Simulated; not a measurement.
**Li(110) (Im-3m bulk, slab 8 Å thick) with one adsorbed B in a 2 × 2 cell: simulated STM**

Aim: relax Li(110) (Im-3m bulk, slab 8 Å thick) with one adsorbed B in a 2 × 2 cell, then simulate its STM images at several biases, and see how charge moves on adsorption.

Method: DFT PBEsol, scalar-relativistic, plane waves, PAW.

## 1. The starting structure

Symmetry: Cm, No. 8, monoclinic system. The conventional cell has a = 9.899 Å, b = 7.000 Å, c = 25.765 Å, α = 90.00°, β = 90.00°, γ = 90.00°. Li (site symmetry 1) has 6 Li at 3.03 Å as nearest neighbours. Li (site symmetry m) is surrounded by 6 Li at 3.03 Å. Li (site symmetry m) has 8 Li at 3.03 Å as nearest neighbours. Li (site symmetry 1) has 8 Li at 3.03 Å as nearest neighbours. Only part of the 13 independent sites is listed.

As a file:

```cif
data_structure
_symmetry_space_group_name_H-M 'Cm'
_symmetry_Int_Tables_number 8
_cell_length_a 9.8995
_cell_length_b 7.0000
_cell_length_c 25.7646
_cell_angle_alpha 90.000
_cell_angle_beta 90.000
_cell_angle_gamma 90.000
_cell_volume 1785.40
loop_
_atom_site_label
_atom_site_type_symbol
_atom_site_symmetry_multiplicity
_atom_site_Wyckoff_symbol
_atom_site_fract_x
_atom_site_fract_y
_atom_site_fract_z
_atom_site_occupancy
Li1 Li 4 b 0.00000 0.75000 0.67009 1
Li2 Li 2 a 0.75000 0.50000 0.67009 1
Li3 Li 2 a 0.25000 0.50000 0.67009 1
Li4 Li 2 a 0.00000 0.00000 0.57403 1
Li5 Li 4 b 0.25000 0.25000 0.57403 1
Li6 Li 2 a 0.00000 0.50000 0.57403 1
Li7 Li 4 b 0.00000 0.75000 0.47798 1
Li8 Li 2 a 0.75000 0.50000 0.47798 1
Li9 Li 2 a 0.25000 0.50000 0.47798 1
Li10 Li 2 a 0.00000 0.00000 0.38192 1
Li11 Li 4 b 0.25000 0.25000 0.38192 1
Li12 Li 2 a 0.00000 0.50000 0.38192 1
B1 B 2 a 0.66667 0.50000 0.32991 1
```

Slab cut from the bulk at the bulk's listed lattice constants, lower half held.

## 2. Relaxing the atoms

input.yaml reads:

```yaml
crystal:
  lattice:
    - [6.06217782, 0.0, 0.0]
    - [-2.02072594, 5.71547606, 0.0]
    - [0.0, 0.0, 25.7646214465]
  atoms:
    - { symbol: Li, position: [0.25, 0.25, 0.329909757] }
    - { symbol: Li, position: [0.25, 0.75, 0.329909757] }
    - { symbol: Li, position: [0.75, 0.25, 0.329909757] }
    - { symbol: Li, position: [0.75, 0.75, 0.329909757] }
    - { symbol: Li, position: [0.0, 0.0, 0.425966818] }
    - { symbol: Li, position: [0.0, 0.5, 0.425966818] }
    - { symbol: Li, position: [0.5, 0.0, 0.425966818] }
    - { symbol: Li, position: [0.5, 0.5, 0.425966818] }
    - { symbol: Li, position: [0.25, 0.25, 0.5220238791] }
    - { symbol: Li, position: [0.25, 0.75, 0.5220238791] }
    - { symbol: Li, position: [0.75, 0.25, 0.5220238791] }
    - { symbol: Li, position: [0.75, 0.75, 0.5220238791] }
    - { symbol: Li, position: [0.0, 0.0, 0.6180809402] }
    - { symbol: Li, position: [0.0, 0.5, 0.6180809402] }
    - { symbol: Li, position: [0.5, 0.0, 0.6180809402] }
    - { symbol: Li, position: [0.5, 0.5, 0.6180809402] }
    - { symbol: B, position: [0.1666666667, 0.8333333333, 0.670090243], spin: 1.0 }
basis:
  ecutwfc: 420
  fft_grid_basis: typed
kpoints:
  mp_grid: { grid: [5, 5, 1] }
hamiltonian:
  xc: pbesol
scf:
  occupations: { method: gaussian, width: 0.1 }
output:
  forces: true
  eigenvalues: true
  populations: true
efield:
  axis: 3
  dipole_correction: true
  ramp_width: 0.04
magnetization:
  spin_polarized: true
relax:
  adjacent_minimum: "off"
  f_tol: 0.04
  max_steps: 40
  constraints: [{ sites: [0, 1, 2, 3, 4, 5, 6, 7] }]
```

Started as:

```sh
> dft run input.yaml --threads 2 --pin off --max-ram 4423MiB --backend cpu --events-out ev --progress --plain --runs-dir out
```

Output:

```text
Warning: RAYON_NUM_THREADS=2 ignored (pool sized by the plan → 2); use --threads N
Engine: dft, x86_64-unknown-linux-gnu
Pseudopotentials: kind: paw
Pseudopotential: Li, paw, valence charge 3, recommended cutoff 420 eV (normal), Li.paw
Pseudopotential: B, paw, valence charge 3, recommended cutoff 420 eV (normal), B.paw
Functional definition: PBEsol
  exchange = pbesol_x
  correlation = pbesol_c
Crystal: 17 atoms, lattice volume = 892.699 Å³
Basis set: ecut = 420 eV, 17449 PW (Γ), exchange–correlation on 90×90×360 points (8 copies of the dense FFT grid, shifted against one another)
Bands: 43, of which v1, the nominal top of the filled ones, is band 26 counted from 1 (25 counted from 0)
Symmetry: 2 space group operations
k-points: 9 of 25 (time reversal used)
Non-local potential: Li, projectors of the file, l = 0: 3, l = 1: 2, l = 2: 1
Non-local potential: B, projectors of the file, l = 0: 2, l = 1: 2, l = 2: 1
PAW form: soft (Blöchl's): semilocal exchange-correlation on the pseudo side does not see the compensation charge
PAW frozen core: B, regenerated for the run's functional, and the local potential with it (the file was generated under x = pbe(κ = 0.804, μ = 0.2195149727645171), c = pbe(β = 0.06672455060314922))
PAW one-centre angular grid: Li, 110 points (default); XC on 64 Gauss nodes
PAW one-centre angular grid: B, 110 points (default); XC on 64 Gauss nodes
Initial density: superposition of atomic densities (neutral atoms: chi_scale 0, normalization atom)
Starting moments: Σ|m| = 1 μB on 1 of 17 sites
Initial wavefunctions: pseudopotential atomic-orbital guess
Functional: x = pbesol(κ = 0.804, μ = 0.12345679012345678), c = pbesol(β = 0.046)
SCF iter   1: F=—  HF=-3396.976556 eV  |F-HF|=—  |Δ(HF+E_count)|=         —  Δρ=7.63e-3 (↑7.63e-3 ↓5.57e-3)  dr2=2.12e1  dr2_m=2.91e-2  M=1.392 μB ∫|m|=1.709 μB  β_m=1.00  ethr=3.10e-3  p=-0.000 e·Å  D=-1.11e-7 V/Å  ΔV_dip=0.00 eV  dr2_dipole=7.87e0  V_vac-E_F(+/−)=6.37/6.37 eV  ⟨swp⟩=14.8  Hψ=5668  notcnv=0  defer=14
efield: sawtooth ramp at fractional position 0.9800 (placed from the atoms, in the widest stretch of the axis that holds none; the zero of the levels goes with the place), width 0.0400; the density the first Hamiltonian is built on has a dipole p = -0.000 e·Å; the dipole correction subtracts the counter field D = -1.11e-7 V/Å, which shifts the + side's vacuum level by +0.00 eV against the − side's; the planar-averaged density in the ramp window peaks in size at 4.5e-7 e/Å³
preconditioner: auto → LDOS  [metal: Δε(μ)=0.051 eV  Ē_g=4.110 eV  σ=0.100 eV  W_gap=0.27  n_scr=74 (ndim 8)  ℏωp=5.4 eV  f_vac=0.480  D(μ)=8.34/eV (n_scr^D=36)]
spin=Collinear: LDOS preconditioning applied to the charge; magnetization (m = ρ↑ − ρ↓) channel mixes plain (no charge-response kernel on spin).
SCF iter   2: F=—  HF=-3395.114839 eV  |F-HF|=—  |Δ(HF+E_count)|=    1.86e0  Δρ=5.41e-3 (↑5.41e-3 ↓2.82e-3)  dr2=5.39e0  dr2_m=2.48e-2  M=1.622 μB ∫|m|=1.974 μB  β_m=1.00  ethr=3.10e-3  p=-0.298 e·Å  D=-6.03e-2 V/Å  ΔV_dip=1.55 eV  dr2_dipole=1.50e0  V_vac-E_F(+/−)=6.00/4.44 eV  ⟨swp⟩=2.2  Hψ=1089  notcnv=0  defer=144  κ⁻¹=1.0e0(r=1)
SCF iter   3: F=—  HF=-3394.702505 eV  |F-HF|=—  |Δ(HF+E_count)|=   4.12e-1  Δρ=2.70e-3 (↑2.70e-3 ↓1.86e-3)  dr2=3.25e0  dr2_m=7.94e-3  M=1.761 μB ∫|m|=2.075 μB  β_m=1.00  ethr=3.10e-3  p=-0.530 e·Å  D=-1.07e-1 V/Å  ΔV_dip=2.77 eV  dr2_dipole=1.69e0  V_vac-E_F(+/−)=5.52/2.76 eV  ⟨swp⟩=2.9  Hψ=993  notcnv=0  defer=144  κ⁻¹=2.2e-3(r=2)
SCF iter   4: F=—  HF=-3394.667708 eV  |F-HF|=—  |Δ(HF+E_count)|=   3.48e-2  Δρ=2.55e-3 (↑2.55e-3 ↓1.64e-3)  dr2=2.35e0  dr2_m=5.11e-3  M=1.864 μB ∫|m|=2.202 μB  β_m=1.00  ethr=3.10e-3  p=-0.488 e·Å  D=-9.90e-2 V/Å  ΔV_dip=2.55 eV  dr2_dipole=1.24e0  V_vac-E_F(+/−)=5.52/2.97 eV  ⟨swp⟩=1.3  Hψ=931  notcnv=0  defer=144  κ⁻¹=2.8e-4(r=3)
SCF iter   5: F=—  HF=-3394.573445 eV  |F-HF|=—  |Δ(HF+E_count)|=   9.43e-2  Δρ=2.29e-3 (↑2.29e-3 ↓1.22e-3)  dr2=3.97e-1  dr2_m=3.76e-3  M=1.897 μB ∫|m|=2.261 μB  β_m=1.00  ethr=3.10e-3  p=-0.350 e·Å  D=-7.09e-2 V/Å  ΔV_dip=1.83 eV  dr2_dipole=1.58e-2  V_vac-E_F(+/−)=5.38/3.55 eV  ⟨swp⟩=1.1  Hψ=630  notcnv=0  defer=144  κ⁻¹=2.4e-4(r=4)
SCF iter   6: F=—  HF=-3394.550847 eV  |F-HF|=—  |Δ(HF+E_count)|=   2.26e-2  Δρ=1.04e-3 (↑1.04e-3 ↓1.02e-3)  dr2=1.20e0  dr2_m=4.02e-4  M=1.804 μB ∫|m|=2.189 μB  β_m=0.30  ethr=7.79e-4  p=-0.131 e·Å  D=-2.65e-2 V/Å  ΔV_dip=0.68 eV  dr2_dipole=6.10e-1  V_vac-E_F(+/−)=4.63/3.95 eV  ⟨swp⟩=2.8  Hψ=1013  notcnv=0  defer=144  κ⁻¹=3.7e-5(r=5)
SCF iter   7: F=—  HF=-3394.496026 eV  |F-HF|=—  |Δ(HF+E_count)|=   5.48e-2  Δρ=5.90e-4 (↑5.90e-4 ↓5.88e-4)  dr2=2.73e-1  dr2_m=2.00e-4  M=1.805 μB ∫|m|=2.186 μB  β_m=1.20  ethr=7.79e-4  p=-0.198 e·Å  D=-4.02e-2 V/Å  ΔV_dip=1.04 eV  dr2_dipole=1.58e-1  V_vac-E_F(+/−)=4.60/3.56 eV  ⟨swp⟩=1.1  Hψ=902  notcnv=0  defer=146
Mixer restart at iter 7: flushing history
spin-set hold released at iteration 7 (site moments contracting): the magnetisation degrees of freedom join the quasi-Newton model from the next iteration; the mixer history was flushed
SCF iter   8: F=—  HF=-3394.491067 eV  |F-HF|=—  |Δ(HF+E_count)|=   4.96e-3  Δρ=4.40e-4 (↑4.11e-4 ↓4.40e-4)  dr2=1.43e-1  dr2_m=1.52e-5  M=1.801 μB ∫|m|=2.189 μB  β_m=0.64  ethr=5.35e-4  p=-0.209 e·Å  D=-4.23e-2 V/Å  ΔV_dip=1.09 eV  dr2_dipole=8.49e-2  V_vac-E_F(+/−)=4.58/3.49 eV  ⟨swp⟩=1.0  Hψ=626  notcnv=0  defer=146
density mixer auto → msr1: a metal under ldos (density of states about μ 1.40 of a free-electron gas's, 74 screened modes)
SCF iter   9: F=—  HF=-3394.485434 eV  |F-HF|=—  |Δ(HF+E_count)|=   5.63e-3  Δρ=2.03e-4 (↑1.72e-4 ↓2.03e-4)  dr2=1.16e-3  dr2_m=2.37e-4  M=1.790 μB ∫|m|=2.185 μB  β_m=0.82  ethr=2.81e-4  p=-0.236 e·Å  D=-4.79e-2 V/Å  ΔV_dip=1.23 eV  dr2_dipole=9.46e-5  V_vac-E_F(+/−)=4.53/3.29 eV  ⟨swp⟩=1.0  Hψ=626  notcnv=0  defer=146
SCF iter  10: F=—  HF=-3394.487060 eV  |F-HF|=—  |Δ(HF+E_count)|=   1.63e-3  Δρ=9.24e-5 (↑9.24e-5 ↓7.07e-5)  dr2=4.28e-4  dr2_m=4.43e-5  M=1.785 μB ∫|m|=2.174 μB  β_m=0.91  ethr=2.27e-6  p=-0.236 e·Å  D=-4.79e-2 V/Å  ΔV_dip=1.23 eV  dr2_dipole=4.03e-5  V_vac-E_F(+/−)=4.50/3.27 eV  ⟨swp⟩=2.0  Hψ=905  notcnv=0  defer=148
SCF iter  11: F=—  HF=-3394.487338 eV  |F-HF|=—  |Δ(HF+E_count)|=   2.78e-4  Δρ=3.16e-5 (↑3.16e-5 ↓2.35e-5)  dr2=1.76e-4  dr2_m=2.24e-6  M=1.779 μB ∫|m|=2.162 μB  β_m=0.95  ethr=8.40e-7  p=-0.237 e·Å  D=-4.81e-2 V/Å  ΔV_dip=1.24 eV  dr2_dipole=2.73e-5  V_vac-E_F(+/−)=4.48/3.25 eV  ⟨swp⟩=2.0  Hψ=845  notcnv=0  defer=148
SCF iter  12: F=—  HF=-3394.487346 eV  |F-HF|=—  |Δ(HF+E_count)|=   8.57e-6  Δρ=9.57e-6 (↑8.63e-6 ↓9.57e-6)  dr2=4.04e-6  dr2_m=4.86e-7  M=1.776 μB ∫|m|=2.159 μB  β_m=0.98  ethr=7.84e-8  p=-0.238 e·Å  D=-4.83e-2 V/Å  ΔV_dip=1.24 eV  dr2_dipole=2.21e-6  V_vac-E_F(+/−)=4.48/3.23 eV  ⟨swp⟩=20.2  Hψ=5190  notcnv=0
SCF iter  13: F=-3394.487348 eV  HF=-3394.487351 eV  |F-HF|=2.67e-6  |Δ(HF+E_count)|=   4.43e-6  Δρ=4.95e-6 (↑4.95e-6 ↓3.18e-6)  dr2=2.19e-6  dr2_m=1.02e-7  M=1.776 μB ∫|m|=2.159 μB  ethr=7.92e-9  p=-0.239 e·Å  D=-4.84e-2 V/Å  ΔV_dip=1.25 eV  dr2_dipole=1.50e-6  V_vac-E_F(+/−)=4.48/3.23 eV  ⟨swp⟩=8.0  Hψ=2472  notcnv=0
SCF 1 converged in 13 iterations: F = -3394.487348 eV  dr2 = 2.19e-6
relax step   1: F+E_penalty+E_count = -3394.48734813 eV  Δ(F+E_penalty+E_count) = +0.000e0 eV  max|allowed force component| = 5.953e-1 eV/Å  Δτ_max = 0.0000 Å  (13 SCF iters, dr2 threshold 4.00e-5 eV, accepted)
[... from here on, the SCF cycles and remarks between the steps are left out, and one step in 2 is shown ...]
relax step   2: F+E_penalty+E_count = -3394.65931237 eV  Δ(F+E_penalty+E_count) = -1.720e-1 eV  max|allowed force component| = 4.733e-1 eV/Å  Δτ_max = 0.1945 Å  (7 SCF iters, dr2 threshold 2.21e-5 eV, accepted)
relax step   4: F+E_penalty+E_count = -3394.96560915 eV  Δ(F+E_penalty+E_count) = -1.677e-1 eV  max|allowed force component| = 4.336e-1 eV/Å  Δτ_max = 0.1967 Å  (7 SCF iters, dr2 threshold 9.42e-5 eV, accepted)
relax step   6: F+E_penalty+E_count = -3395.38065567 eV  Δ(F+E_penalty+E_count) = -2.124e-1 eV  max|allowed force component| = 6.428e-1 eV/Å  Δτ_max = 0.1962 Å  (8 SCF iters, dr2 threshold 1.00e-4 eV, accepted)
relax step   8: F+E_penalty+E_count = -3395.73108300 eV  Δ(F+E_penalty+E_count) = -1.566e-1 eV  max|allowed force component| = 5.651e-1 eV/Å  Δτ_max = 0.1951 Å  (11 SCF iters, dr2 threshold 1.00e-4 eV, accepted)
relax step  10: F+E_penalty+E_count = -3395.97153536 eV  Δ(F+E_penalty+E_count) = -1.187e-1 eV  max|allowed force component| = 3.457e-1 eV/Å  Δτ_max = 0.1988 Å  (10 SCF iters, dr2 threshold 1.00e-4 eV, accepted)
relax step  12: F+E_penalty+E_count = -3396.25524544 eV  Δ(F+E_penalty+E_count) = -1.376e-1 eV  max|allowed force component| = 1.982e-1 eV/Å  Δτ_max = 0.1950 Å  (9 SCF iters, dr2 threshold 2.92e-5 eV, accepted)
relax step  14: F+E_penalty+E_count = -3396.55865632 eV  Δ(F+E_penalty+E_count) = -1.481e-1 eV  max|allowed force component| = 1.496e-1 eV/Å  Δτ_max = 0.1950 Å  (9 SCF iters, dr2 threshold 3.11e-5 eV, accepted)
relax step  16: F+E_penalty+E_count = -3396.67348617 eV  Δ(F+E_penalty+E_count) = -3.825e-2 eV  max|allowed force component| = 7.064e-2 eV/Å  Δτ_max = 0.1951 Å  (9 SCF iters, dr2 threshold 3.36e-6 eV, accepted)
relax step  18: F+E_penalty+E_count = -3396.69824495 eV  Δ(F+E_penalty+E_count) = -1.046e-2 eV  max|allowed force component| = 1.005e-2 eV/Å  Δτ_max = 0.1016 Å  (9 SCF iters, dr2 threshold 5.96e-6 eV, accepted)
relax step  20: F+E_penalty+E_count = -3396.70038801 eV  Δ(F+E_penalty+E_count) = -2.143e-3 eV  max|allowed force component| = 1.552e-2 eV/Å  Δτ_max = 0.0693 Å  (12 SCF iters, accepted)
relax step  22: F+E_penalty+E_count = -3396.70486318 eV  Δ(F+E_penalty+E_count) = -1.719e-3 eV  max|allowed force component| = 2.225e-2 eV/Å  Δτ_max = 0.1089 Å  (12 SCF iters, accepted)
SCF converged after 12 iterations
Magnetization: -0.0000 μB (25.5000 up, 25.5000 down)
Absolute magnetization: 0.0002 μB (∫|ρ↑−ρ↓|, with the PAW one-centre terms)
Spin contamination: 0.0000 ħ² per cell (⟨S²⟩ above its minimum at these occupations)
Per-site moments (μB) at R_I (Å): [(-4.217842794693315e-6, 1.2503241753386134), (-2.1459269701225825e-6, 1.2503241753386134), (-2.631428295288106e-6, 1.2503241753386132), (-4.217842794692948e-6, 1.2503241753386132), (-1.7225467013616097e-6, 1.2348560986918053), (-1.9127477878227343e-6, 1.1481209793506808), (-1.912747787822119e-6, 1.1481209793506806), (-5.10971213549865e-6, 1.2503241753386134), (-4.3337824632674293e-7, 0.9640070367647526), (4.6720976900127174e-7, 0.9121492825314025), (3.7737601785005634e-7, 1.2374306172923644), (-4.3337824633029136e-7, 0.9640070367647526), (2.5899891221661594e-6, 0.9261017730293442), (2.1013900548019327e-6, 0.916596637579771), (2.101390054817541e-6, 0.9165966375797712), (-8.780745884999492e-7, 0.9841205010426695), (5.442747956039971e-6, 0.9121492825314025)]
Free energy (F): -3396.704863 eV
Harris-Foulkes:  -3396.704863 eV  (|F-HF|=1.99e-10)
Internal energy: -3396.668345 eV  (E = F + TS)
E sigma→0 (E₀):  -3396.686604 eV
Entropy (-TS):   -0.036518 eV (-2.148 meV/atom)
Fermi energy:    -1.457396 eV
Dipole field:    D = 0.003564 V/Å  (p = 0.017583 e·Å, saw-weighted, corrected)
Work function:   Φ+ = 3.1451 eV   Φ− = 3.2369 eV
Levels:          The Fermi level and band energies are counted from a zero that moves with the ramp; work functions are not
--- Per-component energies (eV) ---
  E_band       = -1582.379082
  E_kinetic    = 377.054109
  E_local      = -13603.570145  (includes V_loc(G=0)·N_el)
  E_nonlocal   = -518.076263
  E_hartree    = 6293.419365
  E_xc         = -185.182263
  E_vxc        = -236.436370  (∫ρ·V_xc dr)
  E_paw        = -388.654141  (= ΣΔE_a)
  E_vpaw       = -188.281736  (= ΣTr[D̂ρ^β])
  E_aug_tail   = 0.000211  (compensation charges beyond the density's cutoff)
  E_efield     = 0.000031  (sawtooth field / dipole correction)
  E_vefield    = 0.092436  (∫n·V_field dr)
  E_ewald      = 4628.326040
  E_core_change = 0.014711  (= ΣΔE_core)
  E_smearing   = -0.036518  (= −TS)
  E_closure    = -0.000000  (closes the sum)
  Σ components = -3396.704863   (vs F -3396.704863, Δ=0.00e0)
--- Forces (eV/Å), atoms counted from 1 ---
  atom   1  Li    -0.00847914     0.00129781     0.09741669
  atom   2  Li     0.00763271    -0.00539714     0.16273497
  atom   3  Li     0.00713691    -0.00504656     0.07874725
  atom   4  Li    -0.00404997     0.00756161     0.09741669
  atom   5  Li    -0.02827839     0.01999584    -0.06924363
  atom   6  Li    -0.05450895    -0.09729681    -0.17250991
  atom   7  Li     0.07356267     0.08382380    -0.17250991
  atom   8  Li     0.01411088    -0.00997790    -0.01076868
  atom   9  Li    -0.00537493     0.00294000     0.00150443
  atom  10  Li    -0.00661928     0.00468054     0.02225052
  atom  11  Li    -0.00408825     0.00289083    -0.00553646
  atom  12  Li    -0.00456350     0.00408753     0.00150443
  atom  13  Li     0.00715345    -0.00505825     0.00183880
  atom  14  Li    -0.00164004     0.00899418    -0.00808103
  atom  15  Li    -0.00902648    -0.00145181    -0.00808103
  atom  16  Li     0.00771606    -0.00545608    -0.00558205
  atom  17  B      0.00931593    -0.00658736    -0.01110033
  max |Σ_I F_I| component: 7.48e-7 eV/Å
--- Band table (eV; the first three rows and the last of 18) ---
[... 4 lines left out ...]
--- Relaxed structure (22 steps of the walk, 22 accepted, 0 SCFs on fresh bases) ---
  F+E_penalty+E_count = -3396.70486318 eV   max|allowed force component| = 2.225e-2 eV/Å
  atoms:
    - { symbol: Li, position: [0.25, 0.25, 0.3299097569999999] }
    - { symbol: Li, position: [0.24999999999999997, 0.7499999999999999, 0.3299097569999999] }
    - { symbol: Li, position: [0.7499999999999999, 0.25, 0.3299097569999999] }
    - { symbol: Li, position: [0.75, 0.7499999999999999, 0.3299097569999999] }
    - { symbol: Li, position: [0.0, 0.0, 0.42596681799999997] }
    - { symbol: Li, position: [0.0, 0.49999999999999994, 0.42596681799999997] }
    - { symbol: Li, position: [0.5, 1.6155871338926322e-27, 0.42596681799999997] }
    - { symbol: Li, position: [0.5, 0.5, 0.42596681799999997] }
    - { symbol: Li, position: [0.23228251893709345, 0.2029029871112457, 0.5258333795462098] }
    - { symbol: Li, position: [0.2639748307813777, 0.7360251692186224, 0.5097995752995544] }
    - { symbol: Li, position: [0.7425555570325223, 0.25744444296747754, 0.5278184626461494] }
    - { symbol: Li, position: [0.7970970128887542, 0.7677174810629062, 0.5258333795462098] }
    - { symbol: Li, position: [-0.06888929734106972, 0.06888929734106969, 0.6203563746106561] }
    - { symbol: Li, position: [-0.1167468012689154, 0.5790925255136924, 0.6235389972193802] }
    - { symbol: Li, position: [0.4209074744863076, 0.1167468012689155, 0.6235389972193802] }
    - { symbol: Li, position: [0.36008343262578957, 0.6399165673742107, 0.6059882418385643] }
    - { symbol: B, position: [0.1299765791457471, 0.8700234208542529, 0.5784674752898843] }
--- Löwdin populations: 17 sites ---
  site symbol       q [e]    m [muB]
     0     Li      2.9082    -0.0000
     1     Li      2.8768    -0.0000
     2     Li      2.9316    -0.0000
     3     Li      2.9082    -0.0000
     4     Li      2.9011    -0.0000
     5     Li      2.9232    -0.0000
     6     Li      2.9232    -0.0000
     7     Li      2.9067    -0.0000
     8     Li      2.6997    -0.0000
     9     Li      2.6782    -0.0000
    10     Li      2.7758    -0.0000
    11     Li      2.6997    -0.0000
    12     Li      2.6187     0.0000
    13     Li      2.6489     0.0000
    14     Li      2.6489     0.0000
    15     Li      2.6380    -0.0000
    16      B      4.8393     0.0000
  spilling = 0.028895 (of n_electrons = 51.000000)
```

Run time: 10 min. Hardware: 2 threads of AMD EPYC 9R45 (Zen 5), shared host; peak memory 1.4 GiB.

Relaxation path:

| step | E - E(step 1) (eV/cell) | largest force component (eV/Å) |
| --- | --- | --- |
| 1 | 0.0000 | 0.5953 |
| 2 | -0.1720 | 0.4733 |
| 3 | -0.3105 | 0.3860 |
| 4 | -0.4783 | 0.4336 |
| 5 | -0.6809 | 0.5386 |
| 6 | -0.8933 | 0.6428 |
| 7 | -1.0871 | 0.6947 |
| 8 | -1.2437 | 0.5651 |
| 9 | -1.3654 | 0.5581 |
| 10 | -1.4842 | 0.3457 |
| 11 | -1.6303 | 0.2758 |
| 12 | -1.7679 | 0.1982 |
| 13 | -1.9232 | 0.2455 |
| 14 | -2.0713 | 0.1496 |
| 15 | -2.1479 | 0.0951 |
| 16 | -2.1861 | 0.0706 |
| 17 | -2.2004 | 0.1039 |
| 18 | -2.2109 | 0.0100 |
| 19 | -2.2109 | 0.0100 |
| 20 | -2.2130 | 0.0155 |
| 21 | -2.2158 | 0.0337 |
| 22 | -2.2175 | 0.0223 |

Step 1 is the start.

The cell repeats along c, and a dipole correction in the vacuum removes the field between the copies.

Atoms 1, 2, 3, 4, 5, 6, 7, 8, counted from 1, stay fixed.

This gives work function 3.15 eV (top face), 3.24 eV (bottom face); dipole along +c 0.018 e·Å per cell.

(Continued in part 2 of 4.)
